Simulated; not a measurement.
# C₃H₃FZn: one molecule under many settings, part 2 of 2

Gaussian basis; the settings change from run to run. Earlier steps stand in the parts before.

### Step 6. wB97X/def2-SVP

Set apart from the defaults: atoms shaken by 0.08 Å.

Input file in.yaml:

```yaml
crystal:
  periodic: [false, false, false]
  atoms:
    - {symbol: F, position_ang: [0.673584, 1.811927, 1.671592]}
    - {symbol: C, position_ang: [0.423516, 1.159306, 0.559374]}
    - {symbol: C, position_ang: [0.229753, -0.175490, 0.549296]}
    - {symbol: C, position_ang: [-0.371942, -0.729733, -0.658031]}
    - {symbol: Zn, position_ang: [-0.491081, 1.134214, -1.335386]}
    - {symbol: H, position_ang: [0.611217, -0.847226, 1.484096]}
    - {symbol: H, position_ang: [0.347875, -1.556510, -1.310774]}
    - {symbol: H, position_ang: [-1.314049, -1.392494, -0.566943]}
basis:
  gaussian: {orbitals: def2-SVP}
hamiltonian: {xc: {name: wB97X}}
output: {forces: true}
```

Command:

```bash
$ dft run in.yaml --threads 4 --pin off --events-out ev --progress --plain --max-ram 10444MiB
```

Output:

```text
Functional definition: wB97X
  name "wB97X"
  cite "Chai & Head-Gordon, J. Chem. Phys. 128, 084106 (2008) doi:10.1063/1.2834918"
  cite "Becke, J. Chem. Phys. 107, 8554 (1997) doi:10.1063/1.475007"
  parameter omega = 0.3/bohr
  parameter cx = 0.157706
  parameter cx1 = 0.726479
  parameter cx2 = 1.04760
  parameter cx3 = -5.70635
  parameter cx4 = 13.2794
  parameter css1 = -4.33879
  parameter css2 = 18.2308
  parameter css3 = -31.7430
  parameter css4 = 17.2901
  parameter cos1 = 2.37031
  parameter cos2 = -11.3995
  parameter cos3 = 6.58405
  parameter cos4 = -3.78132
  # The coefficients of nought are those of the uniform gas.
  exchange = spin_sum(e_x_unif_sr(omega)*poly(b97_u_x, 1 - cx, cx1, cx2, cx3, cx4)) + cx*exact_x_sr(omega)
      + exact_x_lr(omega)
  correlation = spin_sum(e_c_pw_same_spin*poly(b97_u_same, 1, css1, css2, css3, css4))
      + integral(e_c_pw_opposite_spin*poly(b97_u_opposite, 1, cos1, cos2, cos3, cos4))
1021 factors; integrals over basis functions are off by at most 1.5e-3 eV
216 factors; integrals over basis functions are off by at most 1.1e-5 eV
mean field evaluation 1: about -54276.1166 eV, gradient 4.4e1 eV
mean field evaluation 2: about -54276.4035 eV, gradient 4.5e1 eV
mean field evaluation 4: about -54280.5211 eV, gradient 2.3e0 eV
mean field evaluation 8: about -54280.6735 eV, gradient 3.2e-1 eV
mean field evaluation 16: about -54280.6740 eV, gradient 1.4e-3 eV
mean field -54280.67398740 eV, -1994.7779762748 hartree, gradient 8.0e-5 eV, S^2 0.000000; 0 other end points of the search recorded, 0 dependent functions left out
the calculation of the forces begins
reference -54280.67395332 eV, -1994.7779750222 hartree; 30, 30 occupied and 72, 72 virtual orbitals, 1021 factors
Total energy: -54280.67395332 eV, -1994.7779750222 hartree
Atom 0 at     0.673584     1.811927     1.671592 Å, force     0.853725     0.593438     0.489904 eV/Å
Atom 1 at     0.423516     1.159306     0.559374 Å, force    -1.445946     0.074439    -0.685330 eV/Å
Atom 2 at     0.229753    -0.175490     0.549296 Å, force     1.351518    -0.910645     2.475086 eV/Å
Atom 3 at    -0.371942    -0.729733    -0.658031 Å, force     0.316944    -5.059450    -3.388477 eV/Å
Atom 4 at    -0.491081     1.134214    -1.335386 Å, force     0.599955     0.106877     1.190256 eV/Å
Atom 5 at     0.611217    -0.847226     1.484096 Å, force    -1.101578     1.521068    -2.138000 eV/Å
Atom 6 at     0.347875    -1.556510    -1.310774 Å, force    -1.592075     2.361286     1.775695 eV/Å
Atom 7 at    -1.314049    -1.392494    -0.566943 Å, force     1.017457     1.312986     0.280867 eV/Å
Dipole moment:    -0.302735     0.175174    -0.689161 e Å
```

It took 1.9 s on 4 threads of Intel Xeon 6975P-C, shared host; peak memory 0.29 GiB.

Largest force 6.098 eV/Å, dipole 3.71 D.

### Step 7. r2SCAN50/cc-pVDZ

Options: multiplicity 3, a point charge of -1.00 e beside it.

Input file in.yaml:

```yaml
crystal:
  periodic: [false, false, false]
  atoms:
    - {symbol: F, position_ang: [0.804532, 1.885892, 1.553744]}
    - {symbol: C, position_ang: [0.312601, 1.217227, 0.515485]}
    - {symbol: C, position_ang: [0.216505, -0.125344, 0.480261]}
    - {symbol: C, position_ang: [-0.357475, -0.775239, -0.748629]}
    - {symbol: Zn, position_ang: [-0.479092, 1.178044, -1.298347]}
    - {symbol: H, position_ang: [0.548722, -0.730291, 1.327418]}
    - {symbol: H, position_ang: [0.342195, -1.403063, -1.299325]}
    - {symbol: H, position_ang: [-1.295889, -1.304425, -0.586409]}
basis:
  gaussian: {orbitals: cc-pVDZ, point_charges: [{charge: -1.00, position_ang: [4.505, -0.147, 0.558]}]}
magnetization: {spin_polarized: true, initial_magnetization: 2}
hamiltonian: {xc: {name: r2SCAN50}}
```

Same command.

Output:

```text
Functional definition: r2SCAN50
  name "r2SCAN50"
  cite "Bursch, Neugebauer, Ehlert & Grimme, J. Chem. Phys. 156, 134105 (2022) doi:10.1063/5.0086040"
  cite "Furness, Kaplan, Ning, Perdew & Sun, J. Phys. Chem. Lett. 11, 8208 (2020) doi:10.1021/acs.jpclett.0c02405"
  cite "Furness, Kaplan, Ning, Perdew & Sun, J. Phys. Chem. Lett. 11, 9248 (2020) doi:10.1021/acs.jpclett.0c03077"
  parent r2scan
  parameter a = 0.5
  parameter k0 = 0.174
  parameter k1 = 0.065
  parameter a1 = 4.9479
  exchange = (1 - a)*r2scan_x(k0 = k0, k1 = k1, a1 = a1) + a*exact_x
  correlation = r2scan_c
1132 factors; integrals over basis functions are off by at most 1.1e-3 eV
mean field evaluation 1: about -54281.7857 eV, gradient 2.9e1 eV
mean field evaluation 2: about -54279.8029 eV, gradient 3.9e1 eV
mean field evaluation 4: about -54285.8247 eV, gradient 2.2e0 eV
mean field evaluation 8: about -54286.0003 eV, gradient 8.9e-1 eV
mean field evaluation 16: about -54286.0857 eV, gradient 1.1e-1 eV
mean field evaluation 32: about -54286.0874 eV, gradient 5.6e-4 eV
mean field -54286.08737096 eV, -1994.9769144510 hartree, gradient 2.2e-5 eV, S^2 2.033694; 4 other end points of the search recorded, 0 dependent functions left out
reference -54286.08738162 eV, -1994.9769148430 hartree; 31, 29 occupied and 83, 85 virtual orbitals, 1132 factors
Total energy: -54286.08738162 eV, -1994.9769148430 hartree
```

Wall time 6 s (4 threads of Intel Xeon 6975P-C, shared host); peak memory 0.46 GiB.

⟨S²⟩ 2.034.

### Step 8. RPA/def2-SVPD

This run has atoms shaken by 0.03 Å, high accuracy.

Input file in.yaml:

```yaml
crystal:
  periodic: [false, false, false]
  atoms:
    - {symbol: F, position_ang: [0.833859, 1.877582, 1.576660]}
    - {symbol: C, position_ang: [0.314928, 1.293367, 0.514700]}
    - {symbol: C, position_ang: [0.194253, -0.092265, 0.446551]}
    - {symbol: C, position_ang: [-0.372973, -0.769280, -0.665372]}
    - {symbol: Zn, position_ang: [-0.499485, 1.247506, -1.315853]}
    - {symbol: H, position_ang: [0.530727, -0.693487, 1.296429]}
    - {symbol: H, position_ang: [0.326049, -1.403713, -1.344075]}
    - {symbol: H, position_ang: [-1.288254, -1.313062, -0.623636]}
basis:
  gaussian: {orbitals: def2-SVPD}
hamiltonian: {xc: {name: PBE0}}
correlation: {method: rpa}
accuracy: high
```

Launched as before.

Output:

```text
Functional definition: PBE0
  name "PBE0"
  cite "Adamo & Barone, J. Chem. Phys. 110, 6158 (1999) doi:10.1063/1.478522"
  cite "Perdew, Burke & Ernzerhof, Phys. Rev. Lett. 77, 3865 (1996) doi:10.1103/PhysRevLett.77.3865"
  parent pbe
  parameter a = 0.25
  parameter kappa = 0.804
  parameter beta = 0.06672455060314922
  exchange = (1 - a)*pbe_x(kappa = kappa, mu = beta*pi^2/3) + a*exact_x
  correlation = pbe_c(beta = beta)
2812 factors; integrals over basis functions are off by at most 4.6e-9 eV
mean field evaluation 1: about -54257.9255 eV, gradient 6.7e1 eV
mean field evaluation 2: about -54258.1655 eV, gradient 6.7e1 eV
mean field evaluation 4: about -54268.6790 eV, gradient 1.6e1 eV
mean field evaluation 8: about -54269.3878 eV, gradient 4.1e-1 eV
mean field evaluation 16: about -54269.4043 eV, gradient 3.2e-4 eV
mean field -54269.40434892 eV, -1994.3638246993 hartree, gradient 3.6e-8 eV, S^2 0.000000; 0 other end points of the search recorded, 0 dependent functions left out
9 core orbitals not correlated: weight in the atoms' cores, before any rotation towards them, 1.000 or more for the frozen orbitals, at most 0.000 for the correlated occupied ones
reference -54205.58891773 eV, -1992.0186508589 hartree; 21, 21 occupied and 111, 111 virtual orbitals, 2812 factors
Total energy: -54241.67414265 eV, -1993.3447584150 hartree
```

Wall time 5.5 s (4 threads of Intel Xeon 6975P-C, shared host); peak memory 0.8 GiB.

### Step 9. r2SCAN0/def2-mTZVP

Set apart from the defaults: charge +1, multiplicity 2, high accuracy, the search for lower states set to full.

Input file in.yaml:

```yaml
crystal:
  periodic: [false, false, false]
  atoms:
    - {symbol: F, position_ang: [0.804532, 1.885892, 1.553744]}
    - {symbol: C, position_ang: [0.312601, 1.217227, 0.515485]}
    - {symbol: C, position_ang: [0.216505, -0.125344, 0.480261]}
    - {symbol: C, position_ang: [-0.357475, -0.775239, -0.748629]}
    - {symbol: Zn, position_ang: [-0.479092, 1.178044, -1.298347]}
    - {symbol: H, position_ang: [0.548722, -0.730291, 1.327418]}
    - {symbol: H, position_ang: [0.342195, -1.403063, -1.299325]}
    - {symbol: H, position_ang: [-1.295889, -1.304425, -0.586409]}
basis:
  gaussian: {orbitals: def2-mTZVP}
total_charge: 1
magnetization: {spin_polarized: true, initial_magnetization: 1}
hamiltonian: {xc: {name: r2SCAN0}}
accuracy: high
scf: {lower_state_search: full}
output: {forces: true}
```

Same command.

Output:

```text
Functional definition: r2SCAN0
  name "r2SCAN0"
  cite "Bursch, Neugebauer, Ehlert & Grimme, J. Chem. Phys. 156, 134105 (2022) doi:10.1063/5.0086040"
  cite "Furness, Kaplan, Ning, Perdew & Sun, J. Phys. Chem. Lett. 11, 8208 (2020) doi:10.1021/acs.jpclett.0c02405"
  cite "Furness, Kaplan, Ning, Perdew & Sun, J. Phys. Chem. Lett. 11, 9248 (2020) doi:10.1021/acs.jpclett.0c03077"
  parent r2scan
  parameter a = 0.25
  parameter k0 = 0.174
  parameter k1 = 0.065
  parameter a1 = 4.9479
  exchange = (1 - a)*r2scan_x(k0 = k0, k1 = k1, a1 = a1) + a*exact_x
  correlation = r2scan_c
2492 factors; integrals over basis functions are off by at most 7.3e-9 eV
mean field evaluation 1: about -54259.2003 eV, gradient 7.7e1 eV
mean field evaluation 2: about -54259.2724 eV, gradient 7.7e1 eV
mean field evaluation 4: about -54278.9741 eV, gradient 2.3e1 eV
mean field evaluation 8: about -54281.4359 eV, gradient 8.9e-1 eV
mean field evaluation 16: about -54281.4518 eV, gradient 4.4e-2 eV
mean field evaluation 32: about -54281.4520 eV, gradient 8.1e-5 eV
mean field evaluation 64: about -54281.3637 eV, gradient 5.0e-1 eV
mean field evaluation 96: about -54281.2837 eV, gradient 6.2e-2 eV
mean field evaluation 128: about -53531.9373 eV, gradient 2.7e2 eV
mean field evaluation 160: about -54281.4520 eV, gradient 1.5e-5 eV
mean field evaluation 192: about -54281.2836 eV, gradient 7.9e-2 eV
mean field evaluation 224: about -54281.4357 eV, gradient 4.6e-1 eV
mean field evaluation 256: about -54281.4520 eV, gradient 3.3e-6 eV
mean field evaluation 288: about -54281.4520 eV, gradient 1.2e-2 eV
mean field evaluation 320: about -54281.4520 eV, gradient 7.1e-8 eV
mean field -54281.45197752 eV, -1994.8065668843 hartree, gradient 9.5e-8 eV, S^2 0.832293; 10 other end points of the search recorded, 0 dependent functions left out
the calculation of the forces begins
reference -54281.45198043 eV, -1994.8065669912 hartree; 30, 29 occupied and 88, 89 virtual orbitals, 2492 factors
Total energy: -54281.45198043 eV, -1994.8065669912 hartree
Atom 0 at     0.804532     1.885892     1.553744 Å, force    -0.834467    -0.307616    -1.875736 eV/Å
Atom 1 at     0.312601     1.217227     0.515485 Å, force     0.732493    -1.479063     1.887987 eV/Å
Atom 2 at     0.216505    -0.125344     0.480261 Å, force     0.264032     1.024912     0.466422 eV/Å
Atom 3 at    -0.357475    -0.775239    -0.748629 Å, force     0.501925    -1.569949     1.370340 eV/Å
Atom 4 at    -0.479092     1.178044    -1.298347 Å, force    -0.334970     1.498577    -0.977164 eV/Å
Atom 5 at     0.548722    -0.730291     1.327418 Å, force    -0.074897    -0.056939    -0.164267 eV/Å
Atom 6 at     0.342195    -1.403063    -1.299325 Å, force    -0.052712     0.440649    -0.386431 eV/Å
Atom 7 at    -1.295889    -1.304425    -0.586409 Å, force    -0.201404     0.449429    -0.321150 eV/Å
Dipole moment:    -0.332034    -0.420780    -0.704808 e Å
```

Wall time 47 s (4 threads of Intel Xeon 6975P-C, shared host); peak memory 0.99 GiB.

Largest force 2.508 eV/Å, ⟨S²⟩ 0.832.

### Step 10. The runs in one table

```tsv
level	charge	multiplicity	geometry	functions	energy (eV)	time
r2SCAN50/aug-cc-pVDZ	0	1	relaxed	178	-54288.524	12 s
PBE/cc-pVDZ	0	1	scaled	114	-54281.031	0.6 s
PBE-QIDH/aug-cc-pVDZ	0	1	relaxed, point charge	178	-54275.358	20 s
LC-wPBE/def2-TZVPD	1	2	relaxed	229	-54276.781	21 s
wB97X/def2-SVP	0	1	shaken	102	-54280.674	1.9 s
r2SCAN50/cc-pVDZ	0	3	relaxed, point charge	114	-54286.087	6 s
RPA/def2-SVPD	0	1	shaken	141	-54241.674	5.5 s
r2SCAN0/def2-mTZVP	1	2	relaxed	118	-54281.452	47 s
```

### Step 11. Summary of results

This closing draws on all 2 parts.

| quantity | value |
| --- | --- |
| runs | 8 |
| quickest | PBE/cc-pVDZ, 0.6 s |
| slowest | r2SCAN0/def2-mTZVP, 47 s |

What this shows: The runs differ in state or geometry as well as level, so their energies can't be set against each other. r2SCAN0/def2-mTZVP took 78 times as long as PBE/cc-pVDZ. The jobs differ in tasks and options as well as level. At the PBE0-D4/def2-TZVP geometry and in the same state, the sound runs without point charges leave forces up to 0.46 eV/Å (r2SCAN50/aug-cc-pVDZ), against 6.1 eV/Å where the atoms were moved.
